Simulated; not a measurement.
**HfC: what a guessed cell relaxes into**

The task: take a trial cell of HfC to zero force and stress.

Computed with an electronic-structure code (DFT PBE, scalar-relativistic, plane waves, PAW, unless a step's input says otherwise).

### Step 1. The system as given

It takes space group Cmmm (No. 65, orthorhombic). The conventional cell has a = 3.229 Å, b = 4.399 Å, c = 4.417 Å, α = 90.00°, β = 90.00°, γ = 90.00°. Hf (site symmetry mmm) has 6 Hf at 2.73 to 3.23 Å and 8 C at 2.74 to 3.12 Å as nearest neighbours. C (site symmetry mmm) is surrounded by 6 C at 2.73 to 3.23 Å and 8 Hf at 2.74 to 3.12 Å.

As a file:

```cif
data_structure
_symmetry_space_group_name_H-M 'Cmmm'
_symmetry_Int_Tables_number 65
_cell_length_a 3.2292
_cell_length_b 4.3994
_cell_length_c 4.4165
_cell_angle_alpha 90.000
_cell_angle_beta 90.000
_cell_angle_gamma 90.000
_cell_volume 62.74
loop_
_atom_site_label
_atom_site_type_symbol
_atom_site_symmetry_multiplicity
_atom_site_Wyckoff_symbol
_atom_site_fract_x
_atom_site_fract_y
_atom_site_fract_z
_atom_site_occupancy
Hf1 Hf 2 c 0.50000 0.00000 0.50000 1
C1 C 2 a 0.00000 0.00000 0.00000 1
```

A structure generator made this guess: species swapped into a database cell of VFe (Cmmm, No. 65), with Hf on the V sites and C on the Fe sites. The dimensions are guesses.

### Step 2. The guess as it stands, on a coarse mesh

The input, input.yaml:

```yaml
crystal:
  lattice:
    - [1.6145779, -2.19968413, 0.0]
    - [1.6145779, 2.19968413, 0.0]
    - [0.0, 0.0, 4.41651582]
  atoms:
    - { symbol: Hf, position: [0.5, 0.5, 0.5] }
    - { symbol: C, position: [0.0, 0.0, 0.0] }
basis:
  ecutwfc: 420
kpoints:
  mp_grid: { grid: [6, 6, 4] }
hamiltonian:
  xc: pbe
scf:
  occupations: { method: gaussian, width: 0.1 }
  lower_state_search: "off"
output:
  forces: true
  stress: true
  eigenvalues: true
```

On the command line:

```sh
$ dft run input.yaml --threads 1 --pin off --max-ram 2560MiB --backend cpu --events-out ev --progress --plain --runs-dir out
```

Standard output, cut to the lines that bear on the results:

```text
Warning: RAYON_NUM_THREADS=1 ignored (pool sized by the plan → 1); use --threads N
[...]
Pseudopotentials: kind: paw
Pseudopotential: Hf, paw, valence charge 26, recommended cutoff 420 eV (normal), Hf.paw
Pseudopotential: C, paw, valence charge 4, recommended cutoff 420 eV (normal), C.paw
Functional definition: PBE
[...]
Crystal: 2 atoms, lattice volume = 31.371 Å³
Basis set: ecut = 420 eV, 625 PW (Γ), exchange–correlation on 40×40×60 points (8 copies of the dense FFT grid, shifted against one another)
Bands: 19, of which v1, the nominal top of the filled ones, is band 15 counted from 1 (14 counted from 0)
Symmetry: 8 space group operations
Space group: Cmmm (ITA 65), of the structure as read, at distance tolerance 3.2e-5 Å
[...]
SCF converged after 7 iterations
Free energy (F): -15968.707082 eV
[...]
E sigma→0 (E₀):  -15968.705770 eV
Entropy (-TS):   -0.002622 eV (-1.311 meV/atom)
Fermi energy:    15.868374 eV
[...]
--- Forces (eV/Å), atoms counted from 1 ---
  atom   1  Hf     0.00000000     0.00000000     0.00000000
  atom   2  C      0.00000000     0.00000000     0.00000000
[...]
--- Stress (GPa, compression-positive) ---
       -1.080309       0.000000       0.000000
        0.000000      19.504639       0.000000
        0.000000       0.000000     -58.956592
  P = ⅓ Tr σ = -13.5108 GPa (-135.108 kbar)
--- Band table (eV; the first three rows and the last of 39) ---
  k-point 0: bands = ["-45.9809", "-14.7988", "-13.9400", "-13.6560", "4.1021", "4.1120", "4.1184", "4.1758", "4.1858", "4.1903", "4.2074", "4.3030", "11.8772", "13.3089", "15.2342", "18.1343", "19.0046", "20.1640", "20.9933"]
[...]
```

Wall time 1.7 s (1 thread of Arm Neoverse V1, shared host); peak memory 0.29 GiB.

From the probe: pressure -13.5 GPa, largest force 0.00 eV/Å, gap on this mesh none (metal). A guess like this is first relaxed loosely on the coarse mesh.

### Step 3. A loose first relaxation

input.yaml: that of step 2 with these lines changed.

```diff
@@ -21 +21,6 @@
   eigenvalues: true
+relax:
+  adjacent_minimum: "off"
+  f_tol: 0.04
+  max_steps: 70
+  cell: { stress_tol: 0.4 }
```

On the command line:

```sh
$ dft run input.yaml --threads 1 --pin off --max-ram 2560MiB --backend cpu --events-out ev --progress --plain --runs-dir out
```

Standard output:

```text
Warning: RAYON_NUM_THREADS=1 ignored (pool sized by the plan → 1); use --threads N
Engine: dft, aarch64-unknown-linux-gnu
[... 4 set-up lines as earlier in the session ...]
  parameter kappa = 0.804
  parameter beta = 0.06672455060314922
  exchange = pbe_x(kappa = kappa, mu = beta*pi^2/3)
  correlation = pbe_c(beta = beta)
Crystal: 2 atoms, lattice volume = 31.371 Å³
Basis set: ecut = 420 eV, 625 PW (Γ), exchange–correlation on 40×40×60 points (8 copies of the dense FFT grid, shifted against one another)
Bands: 19, of which v1, the nominal top of the filled ones, is band 15 counted from 1 (14 counted from 0)
[... 2 set-up lines as earlier in the session ...]
k-points: 39 of 144
Non-local potential: Hf, projectors of the file, l = 0: 3, l = 1: 2, l = 2: 2, l = 3: 3
Non-local potential: C, projectors of the file, l = 0: 2, l = 1: 2, l = 2: 1
PAW form: soft (Blöchl's): semilocal exchange-correlation on the pseudo side does not see the compensation charge
PAW one-centre angular grid: Hf, 590 points (default); XC on 64 Gauss nodes
PAW one-centre angular grid: C, 110 points (default); XC on 64 Gauss nodes
Initial density: superposition of atomic densities (neutral atoms: chi_scale 0, normalization atom), corrected by the library's trained network
Initial wavefunctions: pseudopotential atomic-orbital guess
Functional: x = pbe(κ = 0.804, μ = 0.2195149727645171), c = pbe(β = 0.06672455060314922)
SCF iter   1: F=—  HF=-15968.725428 eV  |F-HF|=—  |Δ(HF+E_count)|=         —  Δρ=1.23e-2  dr2=1.24e-1  ethr=1.77e-3  ⟨swp⟩=4.1  Hψ=2909  notcnv=0
preconditioner: auto → none  [insulator: Δε(μ)=0.163 eV  Ē_g=16.463 eV  σ=0.100 eV  W_gap=0.65  n_scr=6 (ndim 8)  ℏωp=35.1 eV  f_vac=0.000  D(μ)=0.36/eV (n_scr^D=2)  ε∞_Penn≈5.5]
SCF iter   2: F=—  HF=-15968.707120 eV  |F-HF|=—  |Δ(HF+E_count)|=   1.83e-2  Δρ=2.93e-3  dr2=1.76e-3  ethr=4.15e-4  ⟨swp⟩=1.3  Hψ=1067  notcnv=0
SCF iter   3: F=—  HF=-15968.707039 eV  |F-HF|=—  |Δ(HF+E_count)|=   8.17e-5  Δρ=1.30e-3  dr2=3.13e-4  ethr=5.87e-6  ⟨swp⟩=2.1  Hψ=996  notcnv=0
SCF iter   4: F=—  HF=-15968.707087 eV  |F-HF|=—  |Δ(HF+E_count)|=   4.88e-5  Δρ=2.75e-4  dr2=1.38e-5  ethr=1.04e-6  ⟨swp⟩=2.0  Hψ=1248  notcnv=0
SCF iter   5: F=—  HF=-15968.707081 eV  |F-HF|=—  |Δ(HF+E_count)|=   6.39e-6  Δρ=7.18e-5  dr2=6.88e-7  ethr=4.60e-8  ⟨swp⟩=2.1  Hψ=1331  notcnv=0
SCF iter   6: F=—  HF=-15968.707082 eV  |F-HF|=—  |Δ(HF+E_count)|=   5.37e-7  Δρ=1.07e-5  dr2=3.35e-8  ethr=3.33e-10  ⟨swp⟩=6.4  Hψ=3674  notcnv=0
SCF iter   7: F=-15968.707082 eV  HF=-15968.707082 eV  |F-HF|=1.18e-10  |Δ(HF+E_count)|=   2.27e-8  Δρ=2.01e-6  dr2=7.38e-10  ethr=1.12e-10  ⟨swp⟩=4.7  Hψ=2688  notcnv=0
SCF 1 converged in 7 iterations: F = -15968.707082 eV  dr2 = 7.38e-10
relax step   1: F+E_penalty+E_count = -15968.70708156 eV  Δ(F+E_penalty+E_count) = +0.000e0 eV  max|allowed force component| = 6.212e-30 eV/Å  Δτ_max = 0.0000 Å  P = -13.511 GPa  Ω = 31.371 Å³  (7 SCF iters, dr2 threshold 1.00e-7 eV, accepted)
Crystal: 2 atoms, lattice volume = 30.294 Å³
Basis set: ecut = 420 eV, 609 PW (Γ), exchange–correlation on 40×40×60 points (8 copies of the dense FFT grid, shifted against one another)
Initial density: handed on by an earlier stage of this run
Initial wavefunctions: those handed on with the density
iter 1 solved again at ethr=8.15e-4 eV; its pass at ethr=3.10e-3 eV (dr2=2.45e-1 eV) is discarded
SCF iter   1: F=—  HF=-15969.373878 eV  |F-HF|=—  |Δ(HF+E_count)|=         —  Δρ=1.84e-2  dr2=2.46e-1  ethr=8.15e-4  ⟨swp⟩=1.1  Hψ=4649  notcnv=0
preconditioner: auto → none  [metal: Δε(μ)=0.044 eV  Ē_g=16.482 eV  σ=0.100 eV  W_gap=0.24  n_scr=6 (ndim 8)  ℏωp=35.7 eV  f_vac=0.000  D(μ)=1.74/eV (n_scr^D=22)]
SCF iter   2: F=—  HF=-15969.347990 eV  |F-HF|=—  |Δ(HF+E_count)|=   2.59e-2  Δρ=3.83e-3  dr2=4.07e-3  ethr=8.15e-4  ⟨swp⟩=2.0  Hψ=890  notcnv=0
SCF iter   3: F=—  HF=-15969.346461 eV  |F-HF|=—  |Δ(HF+E_count)|=   1.53e-3  Δρ=1.88e-3  dr2=1.42e-3  ethr=1.36e-5  ⟨swp⟩=2.0  Hψ=1426  notcnv=0
SCF iter   4: F=—  HF=-15969.346335 eV  |F-HF|=—  |Δ(HF+E_count)|=   1.26e-4  Δρ=6.88e-4  dr2=1.40e-4  ethr=4.75e-6  ⟨swp⟩=2.2  Hψ=1277  notcnv=0
SCF iter   5: F=—  HF=-15969.346310 eV  |F-HF|=—  |Δ(HF+E_count)|=   2.48e-5  Δρ=2.89e-4  dr2=1.61e-5  ethr=4.67e-7  ⟨swp⟩=2.2  Hψ=1208  notcnv=0
SCF iter   6: F=—  HF=-15969.346318 eV  |F-HF|=—  |Δ(HF+E_count)|=   7.50e-6  Δρ=8.39e-5  dr2=2.02e-6  ethr=5.35e-8  ⟨swp⟩=2.0  Hψ=1311  notcnv=0
SCF iter   7: F=—  HF=-15969.346316 eV  |F-HF|=—  |Δ(HF+E_count)|=   1.55e-6  Δρ=2.52e-5  dr2=2.89e-7  ethr=6.73e-9  ⟨swp⟩=2.2  Hψ=1352  notcnv=0
SCF iter   8: F=-15969.346316 eV  HF=-15969.346316 eV  |F-HF|=1.49e-8  |Δ(HF+E_count)|=   9.64e-8  Δρ=5.69e-6  dr2=1.60e-8  ethr=6.67e-10  ⟨swp⟩=5.4  Hψ=3185  notcnv=0
SCF 2 converged in 8 iterations: F = -15969.346316 eV  dr2 = 1.60e-8
relax step   2: F+E_penalty+E_count = -15969.34631624 eV  Δ(F+E_penalty+E_count) = -6.392e-1 eV  max|allowed force component| = 6.212e-30 eV/Å  Δτ_max = 0.0000 Å  P = -14.102 GPa  Ω = 30.294 Å³  energy of the carried Pulay correction = +1.459e-3 eV  (8 SCF iters, dr2 threshold 2.00e-7 eV, accepted)
Crystal: 2 atoms, lattice volume = 29.127 Å³
Basis set: ecut = 420 eV, 575 PW (Γ), exchange–correlation on 40×40×60 points (8 copies of the dense FFT grid, shifted against one another)
iter 1 solved again at ethr=1.12e-3 eV; its pass at ethr=3.10e-3 eV (dr2=3.35e-1 eV) is discarded
SCF iter   1: F=—  HF=-15970.052786 eV  |F-HF|=—  |Δ(HF+E_count)|=         —  Δρ=2.32e-2  dr2=3.38e-1  ethr=1.12e-3  ⟨swp⟩=2.0  Hψ=5167  notcnv=0
preconditioner: auto → none  [metal: Δε(μ)=0.033 eV  Ē_g=16.678 eV  σ=0.100 eV  W_gap=0.19  n_scr=6 (ndim 8)  ℏωp=36.4 eV  f_vac=0.000  D(μ)=1.39/eV (n_scr^D=16)]
SCF iter   2: F=—  HF=-15970.007873 eV  |F-HF|=—  |Δ(HF+E_count)|=   4.49e-2  Δρ=5.79e-3  dr2=1.20e-2  ethr=1.12e-3  ⟨swp⟩=2.2  Hψ=1022  notcnv=0
SCF iter   3: F=—  HF=-15970.007540 eV  |F-HF|=—  |Δ(HF+E_count)|=   3.34e-4  Δρ=1.95e-3  dr2=9.67e-4  ethr=3.99e-5  ⟨swp⟩=1.8  Hψ=1038  notcnv=0
SCF iter   4: F=—  HF=-15970.007601 eV  |F-HF|=—  |Δ(HF+E_count)|=   6.15e-5  Δρ=4.83e-4  dr2=6.91e-5  ethr=3.22e-6  ⟨swp⟩=2.1  Hψ=1270  notcnv=0
SCF iter   5: F=—  HF=-15970.007578 eV  |F-HF|=—  |Δ(HF+E_count)|=   2.32e-5  Δρ=8.85e-5  dr2=1.01e-6  ethr=2.30e-7  ⟨swp⟩=2.1  Hψ=1194  notcnv=0
SCF iter   6: F=—  HF=-15970.007579 eV  |F-HF|=—  |Δ(HF+E_count)|=   9.58e-7  Δρ=3.01e-5  dr2=1.71e-7  ethr=6.67e-10  ⟨swp⟩=9.0  Hψ=4622  notcnv=0
SCF iter   7: F=-15970.007579 eV  HF=-15970.007579 eV  |F-HF|=1.44e-8  |Δ(HF+E_count)|=   3.01e-7  Δρ=9.42e-6  dr2=1.43e-8  ethr=5.69e-10  ⟨swp⟩=5.7  Hψ=3369  notcnv=0
SCF 3 converged in 7 iterations: F = -15970.007579 eV  dr2 = 1.43e-8
relax step   3: F+E_penalty+E_count = -15970.00757882 eV  Δ(F+E_penalty+E_count) = -6.613e-1 eV  max|allowed force component| = 4.872e-29 eV/Å  Δτ_max = 0.0000 Å  P = -13.137 GPa  Ω = 29.127 Å³  energy of the carried Pulay correction = +3.077e-3 eV  (7 SCF iters, dr2 threshold 2.00e-7 eV, accepted)
[... from here on, the SCF cycles and remarks between the steps are left out ...]
relax step   4: F+E_penalty+E_count = -15970.68219020 eV  Δ(F+E_penalty+E_count) = -6.746e-1 eV  max|allowed force component| = 6.508e-30 eV/Å  Δτ_max = 0.0000 Å  P = -10.957 GPa  Ω = 27.983 Å³  energy of the carried Pulay correction = +4.714e-3 eV  (7 SCF iters, dr2 threshold 2.00e-7 eV, accepted)
relax step   5: F+E_penalty+E_count = -15971.36499898 eV  Δ(F+E_penalty+E_count) = -6.828e-1 eV  max|allowed force component| = 3.254e-30 eV/Å  Δτ_max = 0.0000 Å  P = -7.488 GPa  Ω = 26.973 Å³  energy of the carried Pulay correction = +6.218e-3 eV  (7 SCF iters, dr2 threshold 2.00e-7 eV, accepted)
relax step   6: F+E_penalty+E_count = -15971.91926336 eV  Δ(F+E_penalty+E_count) = -5.543e-1 eV  max|allowed force component| = 6.311e-30 eV/Å  Δτ_max = 0.0000 Å  P = -0.587 GPa  Ω = 25.966 Å³  energy of the carried Pulay correction = +7.777e-3 eV  (7 SCF iters, dr2 threshold 2.00e-7 eV, accepted)
relax step   7: F+E_penalty+E_count = -15972.24001734 eV  Δ(F+E_penalty+E_count) = -3.208e-1 eV  max|allowed force component| = 2.524e-29 eV/Å  Δτ_max = 0.0000 Å  P = +4.724 GPa  Ω = 25.652 Å³  energy of the carried Pulay correction = +8.400e-3 eV  (7 SCF iters, dr2 threshold 2.00e-7 eV, accepted)
relax step   8: F+E_penalty+E_count = -15972.27572139 eV  Δ(F+E_penalty+E_count) = -3.570e-2 eV  max|allowed force component| = 5.325e-29 eV/Å  Δτ_max = 0.0000 Å  P = -1.727 GPa  Ω = 26.873 Å³  energy of the carried Pulay correction = +6.796e-3 eV  (6 SCF iters, dr2 threshold 2.00e-7 eV, accepted)
relax step   9: F+E_penalty+E_count = -15972.28039861 eV  Δ(F+E_penalty+E_count) = -4.677e-3 eV  max|allowed force component| = 6.311e-30 eV/Å  Δτ_max = 0.0000 Å  P = +0.089 GPa  Ω = 27.002 Å³  energy of the carried Pulay correction = +6.727e-3 eV  (6 SCF iters, dr2 threshold 2.00e-7 eV, accepted)
relax step  10: F+E_penalty+E_count = -15972.28144447 eV  Δ(F+E_penalty+E_count) = -1.046e-3 eV  max|allowed force component| = 5.916e-30 eV/Å  Δτ_max = 0.0000 Å  P = +0.016 GPa  Ω = 26.879 Å³  energy of the carried Pulay correction = +6.858e-3 eV  (6 SCF iters, dr2 threshold 2.00e-7 eV, accepted)
relax step  11: F+E_penalty+E_count = -15972.29603434 eV  Δ(F+E_penalty+E_count) = -1.459e-2 eV  max|allowed force component| = 6.311e-30 eV/Å  Δτ_max = 0.0000 Å  P = +0.600 GPa  Ω = 26.879 Å³  stress off target by 1.63e0 GPa  SCF on the basis re-selected at this cell (its energy is not comparable with the rows above)  (6 SCF iters)
relax step  12: F+E_penalty+E_count = -15972.29706482 eV  Δ(F+E_penalty+E_count) = -1.030e-3 eV  max|allowed force component| = 0.000e0 eV/Å  Δτ_max = 0.0000 Å  P = +0.173 GPa  Ω = 27.065 Å³  energy of the carried Pulay correction = -2.212e-4 eV  (6 SCF iters, dr2 threshold 2.00e-7 eV, accepted)
iter 1 solved again at ethr=1.64e-8 eV; its pass at ethr=3.10e-3 eV (dr2=4.92e-6 eV) is discarded
SCF iter   1: F=—  HF=-15972.297285 eV  |F-HF|=—  |Δ(HF+E_count)|=         —  Δρ=2.59e-5  dr2=2.84e-8  ethr=1.64e-8  ⟨swp⟩=3.2  Hψ=5190  notcnv=0
preconditioner: auto → none  [insulator: Δε(μ)=0.353 eV  Ē_g=17.336 eV  σ=0.100 eV  W_gap=0.72  n_scr=8 (ndim 8)  ℏωp=37.8 eV  f_vac=0.000  D(μ)=0.31/eV (n_scr^D=0)  ε∞_Penn≈5.7]
SCF iter   2: F=—  HF=-15972.297282 eV  |F-HF|=—  |Δ(HF+E_count)|=   3.64e-6  Δρ=1.35e-5  dr2=8.10e-9  ethr=9.47e-11  ⟨swp⟩=2.1  Hψ=1340  notcnv=0
iter 3 did not close the SCF: its close was put off for the readings that it lacked (scf_convergence_deferred on its scf_iter line)
SCF iter   3: F=-15972.297282 eV  HF=-15972.297282 eV  |F-HF|=8.86e-9  |Δ(HF+E_count)|=   2.51e-8  Δρ=6.53e-6  dr2=1.28e-9  ethr=2.70e-11  ⟨swp⟩=2.0  Hψ=1317  notcnv=0
iter 4 did not close the SCF: its close was put off for the readings that it lacked (scf_convergence_deferred on its scf_iter line)
SCF iter   4: F=-15972.297282 eV  HF=-15972.297282 eV  |F-HF|=2.00e-10  |Δ(HF+E_count)|=   9.30e-9  Δρ=1.03e-6  dr2=5.41e-11  ethr=4.26e-12  ⟨swp⟩=2.0  Hψ=1171  notcnv=0
iter 5 did not close the SCF: its close was put off for the readings that it lacked (scf_convergence_deferred on its scf_iter line)
SCF iter   5: F=-15972.297282 eV  HF=-15972.297282 eV  |F-HF|=1.82e-12  |Δ(HF+E_count)|=  2.24e-10  Δρ=7.86e-8  dr2=3.54e-13  ethr=1.00e-12  ⟨swp⟩=2.0  Hψ=856  notcnv=0
SCF iter   6: F=-15972.297282 eV  HF=-15972.297282 eV  |F-HF|=3.64e-12  |Δ(HF+E_count)|=    0.00e0  Δρ=1.85e-8  dr2=2.39e-14  ethr=1.00e-12  ⟨swp⟩=2.1  Hψ=2049  notcnv=0
SCF 13 converged in 6 iterations: F = -15972.297282 eV  dr2 = 2.39e-14
relax step  13: F+E_penalty+E_count = -15972.29728163 eV  Δ(F+E_penalty+E_count) = -2.168e-4 eV  max|allowed force component| = 1.578e-30 eV/Å  Δτ_max = 0.0000 Å  P = +0.182 GPa  Ω = 27.065 Å³  stress off target by 3.34e-1 GPa  SCF on the basis re-selected at this cell (its energy is not comparable with the rows above)  (6 SCF iters)
basis re-selected at this cell: Δ(F+E_penalty+E_count) = -2.168e-4 eV, ΔP = +0.010 GPa vs the last step (what re-selecting the basis moved, of the pressure what is left beyond the Pulay correction that the steps carried, after the strain that the cell walked since its last selection, with what the two solves' SCF thresholds leave and, on support functions, any second-order correction that the steps lacked; it is no measure of the basis error at this ecutwfc). This SCF's stress stands 3.34e-1 GPa from its target on what of the cell is left free (relax.cell.stress_tol is 4.00e-1 GPa) and its largest allowed force component is 1.58e-30 eV/Å (relax.f_tol is 4.00e-2 eV/Å): within both
SCF converged after 6 iterations
Free energy (F): -15972.297282 eV
Harris-Foulkes:  -15972.297282 eV  (|F-HF|=3.64e-12)
Internal energy: -15972.295738 eV  (E = F + TS)
E sigma→0 (E₀):  -15972.296510 eV
Entropy (-TS):   -0.001544 eV (-0.772 meV/atom)
Fermi energy:    18.768119 eV
--- Per-component energies (eV) ---
  E_band       = 63.603581
  E_kinetic    = 509.410677
  E_local      = -5275.566158  (includes V_loc(G=0)·N_el)
  E_nonlocal   = -1216.709666
  E_hartree    = 2477.926006
  E_xc         = -347.998837
  E_vxc        = -325.671947  (∫ρ·V_xc dr)
  E_paw        = -7026.504314  (= ΣΔE_a)
  E_vpaw       = 1416.288663  (= ΣTr[D̂ρ^β])
  E_aug_tail   = 0.000004  (compensation charges beyond the density's cutoff)
  E_ewald      = -5092.853450
  E_smearing   = -0.001544  (= −TS)
  E_closure    = 0.000000  (closes the sum)
  Σ components = -15972.297282   (vs F -15972.297282, Δ=0.00e0)
--- Forces (eV/Å), atoms counted from 1 ---
  atom   1  Hf     0.00000000     0.00000000     0.00000000
  atom   2  C     -0.00000000     0.00000000     0.00000000
  max |Σ_I F_I| component: 3.16e-30 eV/Å
--- Stress (GPa, compression-positive) ---
        0.100446       0.000000       0.000000
        0.000000       0.333525       0.000000
        0.000000       0.000000       0.112431
  P = ⅓ Tr σ = 0.1821 GPa (1.821 kbar)
--- Band table (eV; the first three rows and the last of 39) ---
  k-point 0: bands = ["-42.7300", "-11.3010", "-11.1373", "-11.1066", "6.5479", "7.2547", "7.3121", "7.3509", "7.3515", "7.3622", "7.4436", "7.4470", "17.0153", "19.1792", "19.2784", "19.7183", "19.8746", "20.1156", "23.6640"]
  k-point 1: bands = ["-42.7169", "-11.4368", "-11.2811", "-11.0705", "7.2454", "7.2612", "7.3550", "7.3573", "7.3600", "7.3642", "7.4676", "7.7762", "14.9145", "17.5435", "19.4836", "19.6319", "20.3609", "21.5569", "23.4997"]
  k-point 2: bands = ["-42.7038", "-11.7205", "-11.2611", "-11.0340", "7.2674", "7.2697", "7.3478", "7.3587", "7.3615", "7.3782", "7.4963", "9.5383", "12.3687", "16.2624", "19.8988", "20.0378", "20.5409", "22.7593", "25.2098"]
  k-point 38: bands = ["-42.6478", "-11.9665", "-11.5557", "-11.2569", "7.2224", "7.2851", "7.3226", "7.3574", "7.3859", "7.4015", "7.4940", "11.2518", "13.4982", "13.5906", "15.0333", "22.8610", "25.6041", "25.6618", "25.8700"]
--- Relaxed structure (11 steps of the walk, 11 accepted, 2 SCFs on fresh bases) ---
  F+E_penalty+E_count = -15972.29728163 eV   max|allowed force component| = 1.578e-30 eV/Å   (the final SCF, on the basis selected at the relaxed cell)
  cell:  # Å, volume = 27.0649 Å³
    - [1.6569347814419415, -2.614476709696038, 0.0]
    - [1.6569347814419415, 2.614476709696038, 0.0]
    - [0.0, 0.0, 3.1238259163359987]
  atoms:
    - { symbol: Hf, position: [0.49999999999999994, 0.49999999999999994, 0.4999999999999999] }
    - { symbol: C, position: [4.659523610017603e-37, 4.659523610017603e-37, 0.0] }
```

Wall time 25 s (1 thread of Arm Neoverse V1, shared host); peak memory 0.3 GiB.

Step by step:

| step | energy from step 1 (eV/cell) | largest force component (eV/Å) | pressure (GPa) | volume (Å³) |
| --- | --- | --- | --- | --- |
| 1 | 0.0000 | 0.0000 | -13.51 | 31.37 |
| 2 | -0.6392 | 0.0000 | -14.10 | 30.29 |
| 3 | -1.3005 | 0.0000 | -13.14 | 29.13 |
| 4 | -1.9751 | 0.0000 | -10.96 | 27.98 |
| 5 | -2.6579 | 0.0000 | -7.49 | 26.97 |
| 6 | -3.2122 | 0.0000 | -0.59 | 25.97 |
| 7 | -3.5329 | 0.0000 | 4.72 | 25.65 |
| 8 | -3.5686 | 0.0000 | -1.73 | 26.87 |
| 9 | -3.5733 | 0.0000 | 0.09 | 27.00 |
| 10 | -3.5744 | 0.0000 | 0.02 | 26.88 |
| 11 | -3.5890 | 0.0000 | 0.60 | 26.88 |
| 12 | -3.5900 | 0.0000 | 0.17 | 27.06 |
| 13 | -3.5902 | 0.0000 | 0.18 | 27.06 |

Step 1 is the start. Steps 11, 13 each repeat the geometry before them on a plane-wave basis chosen anew, so the energy can jump there without any move.

Lengths and angles in the start's conventional setting:

|  | before | after | change |
| --- | --- | --- | --- |
| a (Å) | 3.229 | 3.314 | +2.6 % |
| b (Å) | 4.399 | 5.229 | +18.9 % |
| c (Å) | 4.417 | 3.124 | -29.3 % |
| volume (Å³/atom) | 15.69 | 13.53 | -13.7 % |
| shortest distance (Å) | 2.729 | 2.277 | -16.5 % |
| space group (0.01 Å) | Cmmm | Cmmm | same |

The run keeps the 8 symmetry operations of the start, so it could not have lowered the symmetry.

[end of part 1 of 3]
